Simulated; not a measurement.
# W3N4 (111): surface energy and levels, part 2 of 3

Aim: for W3N4, compute energy, relaxation and work function or band edges of the (111) face.

DFT PBE, scalar-relativistic, plane waves, PAW. Earlier steps stand in the parts before.

### Step 4. The slab as cut, atoms at the bulk's places

The cell repeats along c, and a dipole correction in the vacuum removes the field between the copies.

input.yaml reads:

```yaml
crystal:
  lattice:
    - [5.9625177577, 0.0, 0.0]
    - [-2.9812588789, 5.1636918487, 0.0]
    - [0.0, 0.0, 27.1709384072]
  atoms:
    - { symbol: "N", position: [0.3333333333, 0.6666666667, 0.2760302161] }
    - { symbol: "N", position: [0.8333333333, 0.1666666667, 0.2760302161] }
    - { symbol: "N", position: [0.8333333333, 0.6666666667, 0.2760302161] }
    - { symbol: "N", position: [0.3333333333, 0.1666666667, 0.2760302161] }
    - { symbol: W, position: [0.6666666667, 0.8333333333, 0.3208241729] }
    - { symbol: W, position: [0.1666666667, 0.8333333333, 0.3208241729] }
    - { symbol: W, position: [0.1666666667, 0.3333333333, 0.3208241729] }
    - { symbol: "N", position: [0.0, 0.0, 0.3656181297] }
    - { symbol: "N", position: [0.5, 0.5, 0.3656181297] }
    - { symbol: "N", position: [0.5, 0.0, 0.3656181297] }
    - { symbol: "N", position: [0.0, 0.5, 0.3656181297] }
    - { symbol: W, position: [0.3333333333, 0.1666666667, 0.4104120864] }
    - { symbol: W, position: [0.8333333333, 0.1666666667, 0.4104120864] }
    - { symbol: W, position: [0.8333333333, 0.6666666667, 0.4104120864] }
    - { symbol: "N", position: [0.6666666667, 0.3333333333, 0.4552060432] }
    - { symbol: "N", position: [0.1666666667, 0.8333333333, 0.4552060432] }
    - { symbol: "N", position: [0.1666666667, 0.3333333333, 0.4552060432] }
    - { symbol: "N", position: [0.6666666667, 0.8333333333, 0.4552060432] }
    - { symbol: W, position: [0.0, 0.5, 0.5] }
    - { symbol: W, position: [0.5, 0.5, 0.5] }
    - { symbol: W, position: [0.5, 0.0, 0.5] }
    - { symbol: "N", position: [0.3333333333, 0.6666666667, 0.5447939568] }
    - { symbol: "N", position: [0.8333333333, 0.1666666667, 0.5447939568] }
    - { symbol: "N", position: [0.8333333333, 0.6666666667, 0.5447939568] }
    - { symbol: "N", position: [0.3333333333, 0.1666666667, 0.5447939568] }
    - { symbol: W, position: [0.6666666667, 0.8333333333, 0.5895879136] }
    - { symbol: W, position: [0.1666666667, 0.8333333333, 0.5895879136] }
    - { symbol: W, position: [0.1666666667, 0.3333333333, 0.5895879136] }
    - { symbol: "N", position: [0.0, 0.0, 0.6343818703] }
    - { symbol: "N", position: [0.5, 0.5, 0.6343818703] }
    - { symbol: "N", position: [0.5, 0.0, 0.6343818703] }
    - { symbol: "N", position: [0.0, 0.5, 0.6343818703] }
    - { symbol: W, position: [0.3333333333, 0.1666666667, 0.6791758271] }
    - { symbol: W, position: [0.8333333333, 0.1666666667, 0.6791758271] }
    - { symbol: W, position: [0.8333333333, 0.6666666667, 0.6791758271] }
    - { symbol: "N", position: [0.6666666667, 0.3333333333, 0.7239697839] }
    - { symbol: "N", position: [0.1666666667, 0.8333333333, 0.7239697839] }
    - { symbol: "N", position: [0.1666666667, 0.3333333333, 0.7239697839] }
    - { symbol: "N", position: [0.6666666667, 0.8333333333, 0.7239697839] }
basis:
  ecutwfc: 420
kpoints:
  mp_grid: { grid: [6, 6, 1] }
hamiltonian:
  xc: pbe
scf:
  occupations: { method: gaussian, width: 0.1 }
output:
  forces: true
  stress: true
  eigenvalues: true
  write_density: true
  write_potential: true
  elf: true
  volumetric_format: npy
efield:
  axis: 3
  dipole_correction: true
  ramp_width: 0.04
```

Launch:

```console
$ dft run input.yaml --threads 4 --pin off --max-ram 10240MiB --backend cpu --events-out ev --progress --plain --runs-dir out
```

The log of the run:

```text
Warning: RAYON_NUM_THREADS=4 ignored (pool sized by the plan → 4); use --threads N
Engine: dft, x86_64-unknown-linux-gnu
Pseudopotentials: kind: paw
Pseudopotential: N, paw, valence charge 5, recommended cutoff 420 eV (normal), N.paw
Pseudopotential: W, paw, valence charge 14, recommended cutoff 420 eV (normal), W.paw
Functional definition: PBE
  parameter kappa = 0.804
  parameter beta = 0.06672455060314922
  exchange = pbe_x(kappa = kappa, mu = beta*pi^2/3)
  correlation = pbe_c(beta = beta)
Crystal: 39 atoms, lattice volume = 836.555 Å³
Basis set: ecut = 420 eV, 16303 PW (Γ), exchange–correlation on 80×80×384 points (8 copies of the dense FFT grid, shifted against one another)
Bands: 204, of which v1, the nominal top of the filled ones, is band 165 counted from 1 (164 counted from 0)
Symmetry: 6 space group operations
k-points: 7 of 36 (time reversal used)
Non-local potential: N, projectors of the file, l = 0: 2, l = 1: 2, l = 2: 1
Non-local potential: W, projectors of the file, l = 0: 3, l = 1: 2, l = 2: 2, l = 3: 1
PAW form: soft (Blöchl's): semilocal exchange-correlation on the pseudo side does not see the compensation charge
PAW one-centre angular grid: N, 110 points (default); XC on 64 Gauss nodes
PAW one-centre angular grid: W, 590 points (default); XC on 64 Gauss nodes
Initial density: superposition of atomic densities (neutral atoms: chi_scale 0, normalization atom), corrected by the library's trained network
Initial wavefunctions: pseudopotential atomic-orbital guess
Functional: x = pbe(κ = 0.804, μ = 0.2195149727645171), c = pbe(β = 0.06672455060314922)
SCF iter   1: F=—  HF=-164978.846518 eV  |F-HF|=—  |Δ(HF+E_count)|=         —  Δρ=1.07e-2  dr2=3.72e0  ethr=1.77e-3  p=0.000 e·Å  D=2.26e-13 V/Å  ΔV_dip=-0.00 eV  dr2_dipole=2.62e-5  V_vac-E_F(+/−)=7.44/7.45 eV  ⟨swp⟩=8.3  Hψ=6935  notcnv=0
efield: sawtooth ramp at fractional position 0.9800 (placed from the atoms, in the widest stretch of the axis that holds none; the zero of the levels goes with the place), width 0.0400; the density the first Hamiltonian is built on has a dipole p = 0.000 e·Å; the dipole correction subtracts the counter field D = 2.26e-13 V/Å, which shifts the + side's vacuum level by -0.00 eV against the − side's; the planar-averaged density in the ramp window peaks in size at 4.1e-5 e/Å³
preconditioner: auto → LDOS  [metal: Δε(μ)=0.096 eV  Ē_g=8.628 eV  σ=0.100 eV  W_gap=0.45  n_scr=176 (ndim 8)  ℏωp=18.6 eV  f_vac=0.466  D(μ)=15.12/eV (n_scr^D=80)  β→1.0]
SCF iter   2: F=—  HF=-164978.621909 eV  |F-HF|=—  |Δ(HF+E_count)|=   2.25e-1  Δρ=6.22e-3  dr2=8.46e-1  ethr=1.13e-3  p=-0.000 e·Å  D=-6.58e-5 V/Å  ΔV_dip=0.00 eV  dr2_dipole=3.34e-5  V_vac-E_F(+/−)=7.66/7.65 eV  ⟨swp⟩=2.0  Hψ=1763  notcnv=0  defer=199
SCF iter   3: F=—  HF=-164978.563005 eV  |F-HF|=—  |Δ(HF+E_count)|=   5.89e-2  Δρ=2.07e-3  dr2=7.97e-2  ethr=2.56e-4  p=-0.000 e·Å  D=-1.37e-5 V/Å  ΔV_dip=0.00 eV  dr2_dipole=2.64e-6  V_vac-E_F(+/−)=7.58/7.58 eV  ⟨swp⟩=2.4  Hψ=1850  notcnv=0  defer=199
SCF iter   4: F=—  HF=-164978.559807 eV  |F-HF|=—  |Δ(HF+E_count)|=   3.20e-3  Δρ=3.73e-4  dr2=1.28e-3  ethr=2.42e-5  p=-0.000 e·Å  D=-5.85e-6 V/Å  ΔV_dip=0.00 eV  dr2_dipole=4.16e-7  V_vac-E_F(+/−)=7.60/7.60 eV  ⟨swp⟩=3.0  Hψ=1919  notcnv=0  defer=199
SCF iter   5: F=—  HF=-164978.560489 eV  |F-HF|=—  |Δ(HF+E_count)|=   6.82e-4  Δρ=1.27e-4  dr2=1.17e-4  ethr=3.88e-7  p=-0.000 e·Å  D=-2.31e-6 V/Å  ΔV_dip=0.00 eV  dr2_dipole=7.02e-8  V_vac-E_F(+/−)=7.59/7.59 eV  ⟨swp⟩=3.3  Hψ=3120  notcnv=0  defer=199
SCF iter   6: F=—  HF=-164978.560563 eV  |F-HF|=—  |Δ(HF+E_count)|=   7.38e-5  Δρ=3.93e-5  dr2=2.37e-5  ethr=3.53e-8  p=-0.000 e·Å  D=-2.49e-7 V/Å  ΔV_dip=0.00 eV  dr2_dipole=8.12e-10  V_vac-E_F(+/−)=7.59/7.59 eV  ⟨swp⟩=2.3  Hψ=2151  notcnv=0  defer=199
SCF iter   7: F=—  HF=-164978.561762 eV  |F-HF|=—  |Δ(HF+E_count)|=   1.20e-3  Δρ=1.31e-5  dr2=1.69e-6  ethr=7.17e-9  p=-0.000 e·Å  D=-1.50e-7 V/Å  ΔV_dip=0.00 eV  dr2_dipole=9.64e-11  V_vac-E_F(+/−)=7.59/7.59 eV  ⟨swp⟩=3.1  Hψ=2728  notcnv=0  defer=185
SCF iter   8: F=—  HF=-164978.561763 eV  |F-HF|=—  |Δ(HF+E_count)|=   1.35e-6  Δρ=4.24e-6  dr2=1.97e-7  ethr=5.11e-10  p=0.000 e·Å  D=3.09e-8 V/Å  ΔV_dip=-0.00 eV  dr2_dipole=3.11e-12  V_vac-E_F(+/−)=7.59/7.59 eV  ⟨swp⟩=2.6  Hψ=2322  notcnv=0  defer=185
SCF iter   9: F=-164978.561764 eV  HF=-164978.561764 eV  |F-HF|=1.07e-7  |Δ(HF+E_count)|=   6.45e-7  Δρ=1.31e-6  dr2=2.06e-8  ethr=3.03e-11  p=-0.000 e·Å  D=-1.77e-8 V/Å  ΔV_dip=0.00 eV  dr2_dipole=4.40e-13  V_vac-E_F(+/−)=7.59/7.59 eV  ⟨swp⟩=22.3  Hψ=15288  notcnv=0
SCF 1 converged in 9 iterations: F = -164978.561764 eV  dr2 = 2.06e-8
WARN: The output density's exchange-correlation potential varies sharply where the density is thin. Do not read a vacuum level from v_tot or v_xc, or from such a field of the output density. On a cell that repeats whose density bears no net charge and no dipole along the vacuum's axis use v_es (v_loc + v_h of the components); under efield.dipole_correction with no amplitude use v_es + v_field, which holds any external_charges[].barrier, or the levels of the report's work_function block, which leave it out; under a non-zero efield.amplitude the vacuum is tilted and has no level; on a cell that repeats and bears such a dipole with no correction it is tilted too, and efield.dipole_correction with no amplitude gives each side of its ramp a level where efield: is served; in a cell that repeats whose density bears a net charge (total_charge, or a fill off its count) it is curved and has none; of a slab under crystal.periodic whose density bears no net charge use v_es, which has a level on each side, short of where the two are joined; of another it falls or rises all the way out and has none; of a slab beside external_charges read slab_vacuum_level instead, which it has where they leave it neutral. The grid or the basis barely resolves most such structure, and the values can differ between equally converged runs; as a rule a tighter scf.convergence.dr2_threshold does not remove it. Where the density itself ripples (under the LDA too) a higher basis.ecutwfc lessens it. The files hold the spikes' plane waves up to the density's cutoff. Files: v_tot_of_output_density and the like, and their columns of v_z.tsv (output.write_potential); v_xc_of_output_density and the like, and their columns of v_comp_z.tsv (output.write_potential_components). Measured: with its Gaussian average of σ = 0.25 Å subtracted twice, the exchange-correlation potential is over 0.1 eV at 443 of the grid points where the equally averaged density (valence and model cores) is under 1e-3 e/Å³, and 0.196 eV at the most among them, at an averaged density of 4.6e-8 e/Å³. The input density's (outcome.potential() and, of a run that writes arrays, v_tot and v_xc) is over 0.1 eV, so measured, at 243 points of its own thin density, 0.180 eV at the most. See output.write_potential in the manual, Limitations
SCF converged after 9 iterations
Free energy (F): -164978.561764 eV
Harris-Foulkes:  -164978.561764 eV  (|F-HF|=1.07e-7)
Internal energy: -164978.469549 eV  (E = F + TS)
E sigma→0 (E₀):  -164978.515656 eV
Entropy (-TS):   -0.092215 eV (-2.364 meV/atom)
Fermi energy:    4.527299 eV
Dipole field:    D = -0.000000 V/Å  (p = -0.000002 e·Å, saw-weighted, corrected)
Work function:   Φ+ = 7.5921 eV   Φ− = 7.5921 eV
Levels:          The Fermi level and band energies are counted from a zero that moves with the ramp; work functions are not
--- Per-component energies (eV) ---
  E_band       = -5768.628607
  E_kinetic    = 9820.616954
  E_local      = -412305.180422  (includes V_loc(G=0)·N_el)
  E_nonlocal   = 1088.568374
  E_hartree    = 201660.553470
  E_xc         = -5421.314861
  E_vxc        = -5381.505155  (∫ρ·V_xc dr)
  E_paw        = -131473.470645  (= ΣΔE_a)
  E_vpaw       = -2312.237575  (= ΣTr[D̂ρ^β])
  E_aug_tail   = 0.001825  (compensation charges beyond the density's cutoff)
  E_efield     = 0.000000  (sawtooth field / dipole correction)
  E_vefield    = 0.000000  (∫n·V_field dr)
  E_ewald      = 171651.755756
  E_smearing   = -0.092215  (= −TS)
  E_closure    = 0.000000  (closes the sum)
  Σ components = -164978.561764   (vs F -164978.561764, Δ=0.00e0)
--- Forces (eV/Å), atoms counted from 1 ---
  atom   1  N     -0.00000000     0.00000000     3.80316952
  atom   2  N      2.24142724    -1.29408862     3.97557786
  atom   3  N     -0.00000000     2.58817724     3.97557786
  atom   4  N     -2.24142724    -1.29408862     3.97557786
  atom   5  W      0.13340851     0.07702344    -6.32490769
  atom   6  W     -0.13340851     0.07702344    -6.32490769
  atom   7  W      0.00000000    -0.15404688    -6.32490769
  atom   8  N      0.00000000     0.00000000     0.80487203
  atom   9  N      0.44275045    -0.25562209     1.11789220
  atom  10  N     -0.00000000     0.51124418     1.11789220
  atom  11  N     -0.44275045    -0.25562209     1.11789220
  atom  12  W      0.05803158     0.03350455    -0.78499860
  atom  13  W     -0.05803158     0.03350455    -0.78499860
  atom  14  W      0.00000000    -0.06700910    -0.78499860
  atom  15  N      0.00000000     0.00000000     0.37148969
  atom  16  N      0.18887142    -0.10904496     0.45597543
  atom  17  N     -0.00000000     0.21808993     0.45597543
  atom  18  N     -0.18887142    -0.10904496     0.45597543
  atom  19  W     -0.00000018    -0.00000010     0.00000021
  atom  20  W      0.00000018    -0.00000010     0.00000021
  atom  21  W     -0.00000000     0.00000020     0.00000021
  atom  22  N     -0.00000000    -0.00000000    -0.37148964
  atom  23  N     -0.18887143     0.10904497    -0.45597503
  atom  24  N      0.00000000    -0.21808994    -0.45597503
  atom  25  N      0.18887143     0.10904497    -0.45597503
  atom  26  W     -0.05803250    -0.03350508     0.78499930
  atom  27  W      0.05803250    -0.03350508     0.78499930
  atom  28  W     -0.00000000     0.06701015     0.78499930
  atom  29  N     -0.00000000    -0.00000000    -0.80487137
  atom  30  N     -0.44275024     0.25562197    -1.11789157
  atom  31  N      0.00000000    -0.51124395    -1.11789157
  atom  32  N      0.44275024     0.25562197    -1.11789157
  atom  33  W     -0.13340837    -0.07702336     6.32490284
  atom  34  W      0.13340837    -0.07702336     6.32490284
  atom  35  W     -0.00000000     0.15404672     6.32490284
  atom  36  N      0.00000000    -0.00000000    -3.80316685
  atom  37  N     -2.24142689     1.29408842    -3.97557619
  atom  38  N      0.00000000    -2.58817683    -3.97557619
  atom  39  N      2.24142689     1.29408842    -3.97557619
  max |Σ_I F_I| component: 3.44e-7 eV/Å
--- Stress (GPa, compression-positive) ---
       -2.951163      -0.000000       0.000000
        0.000000      -2.951163      -0.000000
        0.000000      -0.000000      -5.714560
  P = ⅓ Tr σ = -3.8723 GPa (-38.723 kbar)
--- Band table (eV; the first three rows and the last of 7) ---
  k-point 0: bands = ["-71.0680", "-71.0496", "-71.0369", "-71.0283", "-71.0283", "-71.0171", "-71.0171", "-71.0120", "-71.0120", "-70.5201", "-70.5201", "-70.4886", "-70.4886", "-70.4886", "-70.4886", "-35.9889", "-35.8545", "-35.7190", "-35.6233", "-35.6233", "-35.5094", "-35.4999", "-35.4999", "-35.4887", "-35.4887", "-35.4172", "-35.3360", "-35.3360", "-35.2939", "-35.2779", "-35.2779", "-35.2581", "-35.2581", "-35.2101", "-35.1923", "-35.1562", "-35.1101", "-35.1101", "-35.1082", "-35.1004", "-35.1004", "-35.0542", "-35.0542", "-35.0425", "-34.8548", "-34.8548", "-34.8508", "-34.8508", "-34.7185", "-34.7149", "-34.6939", "-34.6939", "-34.6932", "-34.6932", "-34.4907", "-34.4907", "-34.4904", "-34.4904", "-34.4793", "-34.4793", "-14.5044", "-13.8978", "-13.0836", "-12.3443", "-12.2210", "-11.6735", "-11.2438", "-11.2438", "-10.9788", "-10.8541", "-10.8541", "-10.3921", "-10.3921", "-10.3092", "-10.0395", "-10.0395", "-9.2190", "-9.1677", "-8.2534", "-8.2326", "-7.8294", "-7.8294", "-7.8233", "-7.8233", "-5.6364", "-5.6364", "-5.4240", "-4.7154", "-4.7154", "-4.2559", "-3.4935", "-3.4935", "-3.3680", "-2.9951", "-2.6948", "-2.6948", "-2.6742", "-2.6637", "-2.5386", "-2.5386", "-2.5300", "-2.3332", "-2.3332", "-2.0584", "-2.0549", "-2.0549", "-1.9769", "-1.8879", "-1.7777", "-1.7777", "-1.7105", "-1.3048", "-1.3048", "-1.3043", "-0.8218", "-0.8218", "-0.7821", "-0.6629", "-0.6065", "-0.6065", "-0.5681", "-0.3828", "-0.3828", "0.1999", "0.1999", "0.4623", "0.7606", "1.0960", "1.0960", "1.1337", "1.1337", "1.2471", "1.5240", "1.5240", "1.7161", "1.7161", "1.8282", "1.9002", "1.9002", "2.0824", "2.0824", "2.1725", "2.1725", "2.2062", "2.2143", "2.4846", "2.4846", "2.8582", "2.8582", "2.9484", "2.9610", "3.0616", "3.0616", "3.1160", "3.1314", "3.4646", "3.4811", "3.4811", "3.8510", "3.8510", "4.1323", "4.1323", "4.1576", "4.1792", "4.1792", "4.6272", "4.6272", "4.8230", "5.0337", "5.0337", "5.4024", "5.4806", "5.4806", "5.6309", "5.6309", "5.7554", "5.8207", "5.8207", "5.8727", "6.2036", "6.2559", "6.3197", "6.3197", "6.4116", "6.4116", "6.5806", "6.5806", "6.5858", "6.7348", "6.9994", "7.0001", "7.0001", "7.1636", "7.1636", "7.3315", "7.3426", "7.3426", "7.3730", "7.5452", "7.6128", "7.6128", "7.6511", "7.6949", "7.6949"]
[... 3 lines left out ...]
```

It took 26 s on 4 threads of Intel Xeon 6975P-C (Granite Rapids), shared host; peak memory 3.5 GiB.

This gives work function 7.59 eV.

Plane-averaged electrostatic potential energy of an electron across the slab, counted from the Fermi level:

z (Å), V (eV) and a bar:
```
     1.70       7.59 ##############################
     2.26       7.59 ##############################
     2.55       7.59 ##############################
     3.11       7.59 ##############################
     3.68       7.59 ##############################
     4.25       7.59 ##############################
     4.53       7.59 ##############################
     5.09       7.59 ##############################
     5.66       7.55 ##############################
     5.94       7.49 ##############################
     6.51       6.78 #############################
     7.08       0.64 #####################
     7.64      -6.97 ###########
     7.92      -7.14 ###########
     8.49     -13.33 ##
     9.06     -12.68 ###
     9.34      -9.56 #######
     9.91     -10.43 ######
    10.47      -9.43 ########
    11.04     -15.20 
    11.32     -14.89 
    11.89      -9.36 ########
    12.45     -10.43 ######
    12.74      -9.34 ########
    13.30     -13.82 ##
    13.87     -13.82 ##
    14.43      -9.34 ########
    14.72     -10.43 ######
    15.28      -9.36 ########
    15.85     -14.89 
    16.13     -15.20 
    16.70      -9.43 ########
    17.26     -10.43 ######
    17.83      -9.56 #######
    18.11     -12.68 ###
    18.68     -13.33 ##
    19.25      -7.14 ###########
    19.53      -6.97 ###########
    20.10       0.64 #####################
    20.66       6.78 #############################
    21.23       7.49 ##############################
    21.51       7.55 ##############################
    22.08       7.59 ##############################
    22.64       7.59 ##############################
    22.93       7.59 ##############################
    23.49       7.59 ##############################
    24.06       7.59 ##############################
    24.62       7.59 ##############################
    24.91       7.59 ##############################
    25.47       7.59 ##############################
```

Density in a lattice plane of the grid's cell (edges 5.96 and 27.17 Å, at 0.167 of the third edge), which holds N and W.

Ten even steps from ' ' (0.00 e/Å³) to '@' (4.96 e/Å³):
```
            
            
            
            
            
....%%    %%
    --    --
....        
    ##    ##
      ....  
            
....@@....@@
            
....::    ::
    ..    ..
            
            
            
            
            
```
Columns run along the first of these edges and rows up along the second, over one cell in 6 and 20 even steps from the bottom left corner. Atoms in the plane (fractional): N at (0.83, 0.28), N at (0.33, 0.28), W at (0.33, 0.41), W at (0.83, 0.41), N at (0.83, 0.54), N at (0.33, 0.54), W at (0.33, 0.68), W at (0.83, 0.68).

ELF in the same plane.

Ten even steps from '0' (0.00) to '9' (0.87):
```
000000
000000
000000
000000
440440
338228
336336
221111
551661
003333
552552
223223
331551
338338
449559
000000
000000
000000
000000
000000
```
Columns run along the first of these edges and rows up along the second, over one cell in 6 and 20 even steps from the bottom left corner. Atoms in the plane (fractional): N at (0.83, 0.28), N at (0.33, 0.28), W at (0.33, 0.41), W at (0.83, 0.41), N at (0.83, 0.54), N at (0.33, 0.54), W at (0.33, 0.68), W at (0.83, 0.68).

Both are smooth fields of the valence electrons: close to the nuclei they are not physical.

The highest ELF values outside the cores: 0.89 beside N, off the lines to its neighbours, 0.7 Å from N; 0.83 in the shell around N, 0.6 Å from N.

(Part 2 of 3 ends here.)
